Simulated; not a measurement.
# Sb2O3 (Senarmontite): further runs on the relaxed cell, part 3 of 4

Aim: for Sb2O3 (Senarmontite), relax it again with other functionals.

DFT PBE+D3(BJ), scalar-relativistic, plane waves, PAW. The steps go on from the part before. Steps at another level of theory say so in their titles or inputs.

**4. The cell under LDA**

The input, input.yaml:

```yaml
crystal:
  lattice:
    - [0.0, 5.5590686622, 5.5590686622]
    - [5.5590686622, 0.0, 5.5590686622]
    - [5.5590686622, 5.5590686622, 0.0]
  atoms:
    - { symbol: Sb, position: [0.883181011, 0.883181011, 0.883181011] }
    - { symbol: Sb, position: [0.8995430331, 0.366818989, 0.366818989] }
    - { symbol: Sb, position: [0.883181011, 0.883181011, 0.3504569669] }
    - { symbol: Sb, position: [0.366818989, 0.8995430331, 0.366818989] }
    - { symbol: Sb, position: [0.3504569669, 0.883181011, 0.883181011] }
    - { symbol: Sb, position: [0.366818989, 0.366818989, 0.366818989] }
    - { symbol: Sb, position: [0.883181011, 0.3504569669, 0.883181011] }
    - { symbol: Sb, position: [0.366818989, 0.366818989, 0.8995430331] }
    - { symbol: O, position: [0.8093298268, 0.1906701732, 0.1906701732] }
    - { symbol: O, position: [0.4406701732, 0.0593298268, 0.4406701732] }
    - { symbol: O, position: [0.1906701732, 0.8093298268, 0.8093298268] }
    - { symbol: O, position: [0.0593298268, 0.4406701732, 0.0593298268] }
    - { symbol: O, position: [0.1906701732, 0.8093298268, 0.1906701732] }
    - { symbol: O, position: [0.4406701732, 0.4406701732, 0.0593298268] }
    - { symbol: O, position: [0.8093298268, 0.1906701732, 0.8093298268] }
    - { symbol: O, position: [0.0593298268, 0.0593298268, 0.4406701732] }
    - { symbol: O, position: [0.4406701732, 0.0593298268, 0.0593298268] }
    - { symbol: O, position: [0.1906701732, 0.1906701732, 0.8093298268] }
    - { symbol: O, position: [0.0593298268, 0.4406701732, 0.4406701732] }
    - { symbol: O, position: [0.8093298268, 0.8093298268, 0.1906701732] }
basis:
  ecutwfc: 420
kpoints:
  mp_grid: { grid: [4, 4, 4] }
hamiltonian:
  xc: lda
scf:
  occupations: { method: gaussian, width: 0.02 }
output:
  forces: true
  stress: true
  eigenvalues: true
relax:
  adjacent_minimum: "off"
  f_tol: 0.005
  max_steps: 50
  cell: { stress_tol: 0.05 }
```

Launch:

```sh
> dft run input.yaml --threads 8 --pin off --max-ram 22528MiB --backend cpu --events-out ev --progress --plain --runs-dir out
```

The program printed:

```text
Warning: RAYON_NUM_THREADS=8 ignored (pool sized by the plan → 8); use --threads N
Engine: dft, aarch64-unknown-linux-gnu
Pseudopotentials: kind: paw
Pseudopotential: Sb, paw, valence charge 15, recommended cutoff 420 eV (normal), Sb.paw
Pseudopotential: O, paw, valence charge 6, recommended cutoff 420 eV (normal), O.paw
Functional definition: SPW92
  exchange = slater_x
  correlation = pw_c
Crystal: 20 atoms, lattice volume = 343.587 Å³
Basis set: ecut = 420 eV, 6735 PW (Γ)
Bands: 116, of which v1, the nominal top of the filled ones, is band 96 counted from 1 (95 counted from 0)
Symmetry: 48 space group operations
Space group: Fd-3m (ITA 227), of the structure as read, at distance tolerance 7.0e-5 Å
k-points: 8 of 64
Non-local potential: Sb, projectors of the file, l = 0: 2, l = 1: 2, l = 2: 2, l = 3: 2
Non-local potential: O, projectors of the file, l = 0: 2, l = 1: 2, l = 2: 1
PAW form: soft (Blöchl's): semilocal exchange-correlation on the pseudo side does not see the compensation charge
PAW frozen core: Sb, regenerated for the run's functional, and the local potential with it (the file was generated under x = pbe(κ = 0.804, μ = 0.2195149727645171), c = pbe(β = 0.06672455060314922))
PAW frozen core: O, regenerated for the run's functional, and the local potential with it (the file was generated under x = pbe(κ = 0.804, μ = 0.2195149727645171), c = pbe(β = 0.06672455060314922))
PAW one-centre angular grid: Sb, 590 points (default); XC on 64 Gauss nodes
PAW one-centre angular grid: O, 110 points (default); XC on 64 Gauss nodes
Initial density: superposition of atomic densities (neutral atoms: chi_scale 0, normalization atom), corrected by the library's trained network
Initial wavefunctions: pseudopotential atomic-orbital guess
Functional: x = slater, c = lda
SCF iter   1: F=—  HF=-57345.357013 eV  |F-HF|=—  |Δ(HF+E_count)|=         —  Δρ=1.48e-2  dr2=7.17e-1  ethr=1.77e-3  ⟨swp⟩=6.0  Hψ=3642  notcnv=0
preconditioner: auto → Resta (q_TF=auto, 2.476 Å⁻¹)  ε∞=2.8  [insulator: Δε(μ)=2.811 eV  Ē_g=20.575 eV  σ=0.020 eV  W_gap=1.00  n_scr=88 (ndim 8)  ℏωp=27.8 eV  f_vac=0.090  D(μ)=0.00/eV (n_scr^D=0)  ε∞_Penn≈2.8]
SCF iter   2: F=—  HF=-57345.194088 eV  |F-HF|=—  |Δ(HF+E_count)|=   1.63e-1  Δρ=5.61e-3  dr2=5.63e-2  ethr=3.74e-4  ⟨swp⟩=2.2  Hψ=1500  notcnv=0  defer=102
SCF iter   3: F=—  HF=-57345.180044 eV  |F-HF|=—  |Δ(HF+E_count)|=   1.40e-2  Δρ=1.88e-3  dr2=6.47e-3  ethr=2.93e-5  ⟨swp⟩=2.0  Hψ=1265  notcnv=0  defer=102
SCF iter   4: F=—  HF=-57345.178610 eV  |F-HF|=—  |Δ(HF+E_count)|=   1.43e-3  Δρ=3.14e-4  dr2=3.37e-4  ethr=3.37e-6  ⟨swp⟩=2.6  Hψ=1541  notcnv=0  defer=102
SCF iter   5: F=—  HF=-57345.178602 eV  |F-HF|=—  |Δ(HF+E_count)|=   8.66e-6  Δρ=6.66e-5  dr2=2.52e-5  ethr=1.75e-7  ⟨swp⟩=2.0  Hψ=1178  notcnv=0  defer=102
SCF iter   6: F=—  HF=-57345.178536 eV  |F-HF|=—  |Δ(HF+E_count)|=   6.61e-5  Δρ=2.33e-5  dr2=3.28e-6  ethr=1.31e-8  ⟨swp⟩=2.5  Hψ=1478  notcnv=0  defer=102
SCF iter   7: F=-57345.178537 eV  HF=-57345.178537 eV  |F-HF|=2.71e-9  |Δ(HF+E_count)|=   1.57e-6  Δρ=4.63e-6  dr2=7.93e-8  ethr=5.21e-11  ⟨swp⟩=9.9  Hψ=5137  notcnv=0
SCF 1 converged in 7 iterations: F = -57345.178537 eV  dr2 = 7.93e-8
relax step   1: F+E_penalty+E_count = -57345.17853719 eV  Δ(F+E_penalty+E_count) = +0.000e0 eV  max|allowed force component| = 3.805e-1 eV/Å  Δτ_max = 0.0000 Å  P = -4.973 GPa  Ω = 343.587 Å³  (7 SCF iters, dr2 threshold 1.00e-7 eV, accepted)
[... from here on, the SCF cycles and remarks between the steps are left out ...]
relax step   2: F+E_penalty+E_count = -57345.31886418 eV  Δ(F+E_penalty+E_count) = -1.403e-1 eV  max|allowed force component| = 4.264e-1 eV/Å  Δτ_max = 0.0753 Å  P = +5.023 GPa  Ω = 300.287 Å³  energy of the carried Pulay correction = +1.796e-1 eV  (7 SCF iters, dr2 threshold 2.00e-6 eV, rejected (line search))
relax step   3: F+E_penalty+E_count = -57345.49836287 eV  Δ(F+E_penalty+E_count) = -3.198e-1 eV  max|allowed force component| = 1.283e-1 eV/Å  Δτ_max = 0.0371 Å  P = -1.346 GPa  Ω = 323.402 Å³  energy of the carried Pulay correction = +8.083e-2 eV  (10 SCF iters, accepted)
relax step   4: F+E_penalty+E_count = -57345.50992105 eV  Δ(F+E_penalty+E_count) = -1.156e-2 eV  max|allowed force component| = 8.697e-2 eV/Å  Δτ_max = 0.0133 Å  P = +0.148 GPa  Ω = 322.841 Å³  energy of the carried Pulay correction = +8.315e-2 eV  (5 SCF iters, dr2 threshold 2.00e-6 eV, accepted)
relax step   5: F+E_penalty+E_count = -57345.52210328 eV  Δ(F+E_penalty+E_count) = -1.218e-2 eV  max|allowed force component| = 7.710e-3 eV/Å  Δτ_max = 0.0096 Å  P = +0.022 GPa  Ω = 321.327 Å³  energy of the carried Pulay correction = +8.942e-2 eV  (6 SCF iters, dr2 threshold 4.73e-7 eV, accepted)
relax step   6: F+E_penalty+E_count = -57345.52230755 eV  Δ(F+E_penalty+E_count) = -2.043e-4 eV  max|allowed force component| = 6.482e-4 eV/Å  Δτ_max = 0.0008 Å  P = +0.003 GPa  Ω = 321.286 Å³  energy of the carried Pulay correction = +8.959e-2 eV  (5 SCF iters, dr2 threshold 3.71e-9 eV, accepted)
relax step   7: F+E_penalty+E_count = -57345.45511487 eV  Δ(F+E_penalty+E_count) = +6.719e-2 eV  max|allowed force component| = 9.996e-4 eV/Å  Δτ_max = 0.0000 Å  P = -0.324 GPa  Ω = 321.286 Å³  stress off target by 3.24e-1 GPa  SCF on the basis re-selected at this cell (its energy is not comparable with the rows above)  (6 SCF iters)
relax step   8: F+E_penalty+E_count = -57345.46869549 eV  Δ(F+E_penalty+E_count) = -1.358e-2 eV  max|allowed force component| = 8.715e-4 eV/Å  Δτ_max = 0.0077 Å  P = -0.025 GPa  Ω = 318.631 Å³  energy of the carried Pulay correction = +1.075e-2 eV  (6 SCF iters, dr2 threshold 2.62e-7 eV, accepted)
relax step   9: F+E_penalty+E_count = -57345.46008841 eV  Δ(F+E_penalty+E_count) = +8.607e-3 eV  max|allowed force component| = 9.352e-4 eV/Å  Δτ_max = 0.0000 Å  P = -0.052 GPa  Ω = 318.631 Å³  stress off target by 5.25e-2 GPa  SCF on the basis re-selected at this cell (its energy is not comparable with the rows above)  (5 SCF iters)
relax step  10: F+E_penalty+E_count = -57345.46182900 eV  Δ(F+E_penalty+E_count) = -1.741e-3 eV  max|allowed force component| = 6.254e-5 eV/Å  Δτ_max = 0.0011 Å  P = -0.000 GPa  Ω = 318.218 Å³  energy of the carried Pulay correction = +1.679e-3 eV  (6 SCF iters, dr2 threshold 6.89e-9 eV, accepted)
relax step  11: F+E_penalty+E_count = -57345.46059677 eV  Δ(F+E_penalty+E_count) = +1.232e-3 eV  max|allowed force component| = 7.609e-5 eV/Å  Δτ_max = 0.0000 Å  P = -0.002 GPa  Ω = 318.218 Å³  stress off target by 2.34e-3 GPa  SCF on the basis re-selected at this cell (its energy is not comparable with the rows above)  (4 SCF iters)
basis re-selected at this cell: Δ(F+E_penalty+E_count) = +1.232e-3 eV, ΔP = -0.002 GPa vs the last step (what re-selecting the basis moved, of the pressure what is left beyond the Pulay correction that the steps carried, after the strain that the cell walked since its last selection, with what the two solves' SCF thresholds leave and, on support functions, any second-order correction that the steps lacked; it is no measure of the basis error at this ecutwfc). This SCF's stress stands 2.34e-3 GPa from its target on what of the cell is left free (relax.cell.stress_tol is 5.00e-2 GPa) and its largest allowed force component is 7.61e-5 eV/Å (relax.f_tol is 5.00e-3 eV/Å): within both
SCF converged after 4 iterations
Free energy (F): -57345.460597 eV
Harris-Foulkes:  -57345.460597 eV  (|F-HF|=5.82e-11)
Internal energy: -57345.460597 eV  (E = F + TS)
E sigma→0 (E₀):  -57345.460597 eV
Fermi energy:    8.966267 eV
--- Per-component energies (eV) ---
  E_band       = -1476.362362
  E_kinetic    = 3767.394350
  E_local      = -18363.222453  (includes V_loc(G=0)·N_el)
  E_nonlocal   = 3547.483449
  E_hartree    = 7945.270417
  E_xc         = -1972.699238
  E_vxc        = -1897.423610  (∫ρ·V_xc dr)
  E_paw        = -37189.858451  (= ΣΔE_a)
  E_vpaw       = -4421.164076  (= ΣTr[D̂ρ^β])
  E_aug_tail   = 0.029689  (compensation charges beyond the density's cutoff)
  E_ewald      = -15085.492006
  E_core_change = 5.633646  (= ΣΔE_core)
  E_smearing   = -0.000000  (= −TS)
  E_closure    = 0.000000  (closes the sum)
  Σ components = -57345.460597   (vs F -57345.460597, Δ=0.00e0)
--- Forces (eV/Å), atoms counted from 1 ---
  atom   1  Sb    -0.00005397    -0.00005397    -0.00005397
  atom   2  Sb     0.00005397    -0.00005397    -0.00005397
  atom   3  Sb     0.00005397     0.00005397    -0.00005397
  atom   4  Sb    -0.00005397     0.00005397    -0.00005397
  atom   5  Sb    -0.00005397     0.00005397     0.00005397
  atom   6  Sb     0.00005397     0.00005397     0.00005397
  atom   7  Sb     0.00005397    -0.00005397     0.00005397
  atom   8  Sb    -0.00005397    -0.00005397     0.00005397
  atom   9  O     -0.00007609     0.00000000     0.00000000
  atom  10  O      0.00000000    -0.00007609     0.00000000
  atom  11  O      0.00007609    -0.00000000    -0.00000000
  atom  12  O      0.00000000     0.00007609     0.00000000
  atom  13  O     -0.00000000    -0.00007609    -0.00000000
  atom  14  O      0.00000000     0.00000000    -0.00007609
  atom  15  O     -0.00000000     0.00007609    -0.00000000
  atom  16  O      0.00000000     0.00000000     0.00007609
  atom  17  O      0.00007609    -0.00000000    -0.00000000
  atom  18  O     -0.00000000    -0.00000000    -0.00007609
  atom  19  O     -0.00007609     0.00000000     0.00000000
  atom  20  O     -0.00000000    -0.00000000     0.00007609
  max |Σ_I F_I| component: 4.23e-17 eV/Å
--- Stress (GPa, compression-positive) ---
       -0.002336      -0.000000      -0.000000
       -0.000000      -0.002336      -0.000000
       -0.000000       0.000000      -0.002336
  P = ⅓ Tr σ = -0.0023 GPa (-0.023 kbar)
--- Band table (eV; the first three rows and the last of 8) ---
  k-point 0: bands = ["-20.3574", "-20.3574", "-20.3164", "-20.3164", "-20.3164", "-20.3123", "-20.3123", "-20.2973", "-20.2973", "-20.2973", "-20.2588", "-20.2588", "-20.2588", "-20.2407", "-20.2407", "-20.2407", "-20.1686", "-20.1686", "-20.1686", "-20.1585", "-20.1585", "-20.1585", "-20.1560", "-20.1560", "-20.1558", "-20.1558", "-20.1360", "-20.1360", "-20.1360", "-20.1316", "-20.1316", "-20.1316", "-20.1150", "-20.0969", "-20.0880", "-20.0880", "-20.0880", "-20.0822", "-20.0822", "-20.0822", "-11.2493", "-10.1642", "-9.6567", "-9.6567", "-9.6567", "-9.6427", "-9.6427", "-9.6427", "-9.3537", "-9.3537", "-8.6296", "-8.6296", "-1.4360", "-1.4360", "-1.4360", "-0.5210", "-0.5210", "-0.5210", "0.8821", "1.8560", "2.2890", "2.2890", "2.2890", "3.2260", "3.3099", "3.3099", "3.3099", "3.8060", "3.8060", "3.8060", "4.1087", "4.1087", "4.1087", "5.0911", "5.3716", "5.3716", "5.5163", "5.5163", "5.5785", "5.5785", "5.5785", "5.6247", "5.6247", "5.6247", "6.7288", "6.7288", "6.7288", "7.0282", "7.0282", "7.0282", "7.1974", "7.1974", "7.1974", "7.3026", "7.3026", "7.3026", "10.3462", "10.3462", "10.3462", "11.3714", "11.3714", "12.0435", "12.3345", "13.1581", "13.1581", "13.1581", "13.2069", "13.2069", "15.0753", "15.0753", "15.0753", "15.2747", "15.2747", "15.2747", "15.5410", "15.5410"]
[... 3 lines left out ...]
--- Relaxed structure (8 steps of the walk, 7 accepted, 3 SCFs on fresh bases) ---
  F+E_penalty+E_count = -57345.46059677 eV   max|allowed force component| = 7.609e-5 eV/Å   (the final SCF, on the basis selected at the relaxed cell)
  cell:  # Å, volume = 318.2175 Å³
    - [-6.2060040588791144e-34, 5.4187365572916875, 5.4187365572916875]
    - [5.4187365572916875, 6.946425307409254e-34, 5.4187365572916875]
    - [5.4187365572916875, 5.4187365572916875, 8.407363854277724e-34]
  atoms:
    - { symbol: Sb, position: [0.8809767788465591, 0.8809767788465591, 0.8809767788465591] }
    - { symbol: Sb, position: [0.8929303365396782, 0.36902322115344066, 0.36902322115344055] }
    - { symbol: Sb, position: [0.8809767788465591, 0.8809767788465591, 0.35706966346032243] }
    - { symbol: Sb, position: [0.36902322115344066, 0.8929303365396782, 0.36902322115344055] }
    - { symbol: Sb, position: [0.35706966346032243, 0.8809767788465591, 0.8809767788465592] }
    - { symbol: Sb, position: [0.36902322115344066, 0.36902322115344066, 0.36902322115344066] }
    - { symbol: Sb, position: [0.8809767788465591, 0.35706966346032243, 0.8809767788465592] }
    - { symbol: Sb, position: [0.36902322115344066, 0.36902322115344066, 0.8929303365396782] }
    - { symbol: O, position: [0.8074248495267904, 0.1925751504732096, 0.1925751504732096] }
    - { symbol: O, position: [0.4425751504732096, 0.05742484952679039, 0.4425751504732096] }
    - { symbol: O, position: [0.1925751504732096, 0.8074248495267904, 0.8074248495267904] }
    - { symbol: O, position: [0.057424849526790445, 0.44257515047320956, 0.057424849526790445] }
    - { symbol: O, position: [0.1925751504732096, 0.8074248495267904, 0.1925751504732096] }
    - { symbol: O, position: [0.4425751504732096, 0.4425751504732096, 0.05742484952679039] }
    - { symbol: O, position: [0.8074248495267904, 0.1925751504732096, 0.8074248495267904] }
    - { symbol: O, position: [0.05742484952679044, 0.05742484952679044, 0.44257515047320956] }
    - { symbol: O, position: [0.44257515047320956, 0.057424849526790445, 0.057424849526790445] }
    - { symbol: O, position: [0.19257515047320958, 0.19257515047320958, 0.8074248495267904] }
    - { symbol: O, position: [0.05742484952679039, 0.4425751504732096, 0.4425751504732096] }
    - { symbol: O, position: [0.8074248495267904, 0.8074248495267904, 0.1925751504732096] }
```

Wall time 47 s (8 threads of Arm Neoverse V1, shared host); peak memory 1.7 GiB.

Step by step:

| step | E - E(step 1) (eV/cell) | largest force component (eV/Å) | pressure (GPa) | volume (Å³) |
| --- | --- | --- | --- | --- |
| 1 | 0.0000 | 0.3805 | -4.97 | 343.59 |
| 2 | -0.1403 | 0.4264 | 5.02 | 300.29 |
| 3 | -0.3198 | 0.1283 | -1.35 | 323.40 |
| 4 | -0.3314 | 0.0870 | 0.15 | 322.84 |
| 5 | -0.3436 | 0.0077 | 0.02 | 321.33 |
| 6 | -0.3438 | 0.0006 | 0.00 | 321.29 |
| 7 | -0.2766 | 0.0010 | -0.32 | 321.29 |
| 8 | -0.2902 | 0.0009 | -0.03 | 318.63 |
| 9 | -0.2816 | 0.0009 | -0.05 | 318.63 |
| 10 | -0.2833 | 0.0001 | 0.00 | 318.22 |
| 11 | -0.2821 | 0.0001 | 0.00 | 318.22 |

Step 1 is the start. Steps 7, 9, 11 each repeat the geometry before them on a plane-wave basis chosen anew, so the energy can jump there without any move. Step 2 was tried and not accepted. The walk judges its steps with a correction for the finite basis (Pulay term) that this column leaves out, so accepted steps can climb here and lower ones be refused.

|  | before | after | change |
| --- | --- | --- | --- |
| a (Å) | 7.862 | 7.663 | -2.5 % |
| b (Å) | 7.862 | 7.663 | -2.5 % |
| c (Å) | 7.862 | 7.663 | -2.5 % |
| volume (Å³/atom) | 17.18 | 15.91 | -7.4 % |
| shortest distance (Å) | 2.012 | 1.991 | -1.1 % |
| space group (0.01 Å) | Fd-3m | Fd-3m | same |

The run keeps the 48 symmetry operations of the start, so it could not have lowered the symmetry.

(Part 3 of 4 ends here.)
